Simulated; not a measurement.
## Molecular dynamics of Li3Mo4S8

Input file:

```yaml
accuracy: low
crystal:
  lattice:
    - [6.402216, 0.0, 0.0]
    - [0.023934, 6.805365, 0.0]
    - [0.01191, 3.35371, 6.073888]
  atoms:
    - { symbol: Li, position: [-0.01113446, 0.47050142, 0.28992524] }
    - { symbol: Li, position: [0.96168828, 0.58741496, 0.67853433] }
    - { symbol: Li, position: [0.02032703, 1.039831, 0.17178584] }
    - { symbol: Mo, position: [0.51002821, 0.4973876, 0.21184241] }
    - { symbol: Mo, position: [0.49927761, 0.48789008, 0.7901591] }
    - { symbol: Mo, position: [0.48228977, 0.93438827, 0.81732808] }
    - { symbol: Mo, position: [0.51437293, 0.07053683, 0.19440538] }
    - { symbol: S, position: [0.78288352, 0.34953332, 0.05825711] }
    - { symbol: S, position: [0.23902035, 0.62536797, 0.94406838] }
    - { symbol: S, position: [0.73627575, 0.8361476, 0.10398374] }
    - { symbol: S, position: [0.25675622, 0.17895046, 0.89033185] }
    - { symbol: S, position: [0.68191646, 0.31959139, 0.58125551] }
    - { symbol: S, position: [0.31706323, 0.69437641, 0.3989387] }
    - { symbol: S, position: [0.67000052, 0.82998394, 0.59514736] }
    - { symbol: S, position: [0.30904793, 0.17221648, 0.41285169] }
basis:
  ecutwfc: 420.0
kpoints:
  mp_grid: { grid: [2, 2, 2] }
hamiltonian:
  xc: pbesol
scf:
  occupations: { method: fermi_dirac, width: 0.05 }
  lower_state_search: "off"
md:
  timestep: 1
  n_steps: 220
  ensemble: nve
  temperature: 1120.0
  initial_velocities: maxwell_boltzmann
  seed: 775454
```

Command:

```bash
$ dft run input.yaml --threads 1 --pin off --max-ram 3072MiB --backend cpu --events-out ev --progress --plain --runs-dir out
```

It goes on from the last frame of an earlier run, with new velocities.

Output, in part (step lines):

```
md step     0: t =     0.00 fs  T =  1120.0 K  F+E_penalty+E_count = -27291.66182642 eV  E_kin = 2.026797 eV  conserved = -27289.63502964 eV  (10 SCF iters)
md step     1: t =     1.00 fs  T =  1101.9 K  F+E_penalty+E_count = -27291.62909923 eV  E_kin = 1.994051 eV  conserved = -27289.63504811 eV  (9 SCF iters)
md step     2: t =     2.00 fs  T =  1078.0 K  F+E_penalty+E_count = -27291.58581685 eV  E_kin = 1.950768 eV  conserved = -27289.63504872 eV  (9 SCF iters)
md step     3: t =     3.00 fs  T =  1048.4 K  F+E_penalty+E_count = -27291.53220486 eV  E_kin = 1.897176 eV  conserved = -27289.63502919 eV  (9 SCF iters)
md step     4: t =     4.00 fs  T =  1013.4 K  F+E_penalty+E_count = -27291.46880772 eV  E_kin = 1.833820 eV  conserved = -27289.63498788 eV  (9 SCF iters)
md step     5: t =     5.00 fs  T =   973.4 K  F+E_penalty+E_count = -27291.39651034 eV  E_kin = 1.761587 eV  conserved = -27289.63492377 eV  (3 SCF iters)
md step     6: t =     6.00 fs  T =   929.3 K  F+E_penalty+E_count = -27291.31654709 eV  E_kin = 1.681710 eV  conserved = -27289.63483715 eV  (3 SCF iters)
md step     7: t =     7.00 fs  T =   881.8 K  F+E_penalty+E_count = -27291.23049512 eV  E_kin = 1.595765 eV  conserved = -27289.63472962 eV  (3 SCF iters)
[... lines left out ...]
md step   219: t =   219.00 fs  T =   942.6 K  F+E_penalty+E_count = -27291.34041015 eV  E_kin = 1.705786 eV  conserved = -27289.63462428 eV  (2 SCF iters)
md step   220: t =   220.00 fs  T =   953.9 K  F+E_penalty+E_count = -27291.36078494 eV  E_kin = 1.726142 eV  conserved = -27289.63464309 eV  (8 SCF iters)
```

The steps, from the saved trajectory:

```tsv
time (fs)	T (K)	potential energy less start (eV)	conserved less start (meV/atom)
0.0	1120	0.000	0.00
7.0	882	0.431	0.02
14.0	557	1.021	0.08
21.0	513	1.099	0.09
28.0	770	0.635	0.03
35.0	1007	0.204	0.01
42.0	1052	0.123	0.03
49.0	971	0.271	0.05
56.0	870	0.454	0.06
63.0	786	0.605	0.05
70.0	708	0.747	0.05
77.0	659	0.835	0.07
84.0	719	0.726	0.06
91.0	863	0.466	0.04
98.0	979	0.255	0.03
105.0	995	0.227	0.03
112.0	882	0.432	0.03
119.0	709	0.745	0.06
126.0	661	0.832	0.07
133.0	758	0.655	0.04
140.0	856	0.478	0.04
147.0	898	0.403	0.04
154.0	894	0.409	0.04
161.0	848	0.493	0.05
168.0	807	0.567	0.07
175.0	866	0.460	0.04
182.0	894	0.409	0.02
189.0	778	0.619	0.04
196.0	634	0.880	0.07
203.0	619	0.909	0.07
210.0	752	0.667	0.05
217.0	912	0.377	0.03
```

All steps were run. The conserved energy stayed within 0.097 meV per atom of its start (net change 0.026 meV per atom), so the integration is sound. A run of 0.22 ps of so small a system gives no equilibrium averages. Limits of this set-up: coarse k mesh, odd electron count without spin, low accuracy level.

Mean squared displacements from the first frame to the last, about the centre of mass: Li 0.18 Å², Mo 0.01 Å², S 0.04 Å².

Last frame:

```xyz
15
Lattice="6.4022 0.0000 0.0000 0.0239 6.8054 0.0000 0.0119 3.3537 6.0739" Properties=species:S:1:pos:R:3
Li 0.126 3.926 1.735
Li 5.773 6.064 3.866
Li 0.252 7.680 1.447
Mo 3.299 4.155 1.222
Mo 3.269 5.922 4.881
Mo 3.147 9.195 4.983
Mo 3.206 1.052 1.207
S 5.026 2.534 0.468
S 1.693 7.464 5.561
S 4.787 5.989 0.497
S 1.724 4.161 5.580
S 4.445 4.126 3.536
S 1.926 5.974 2.529
S 4.346 7.844 3.457
S 1.769 2.547 2.365
```

Time of the run: 16 min on 1 thread of Arm Neoverse V2, on a shared host, peak memory 0.66 GiB.
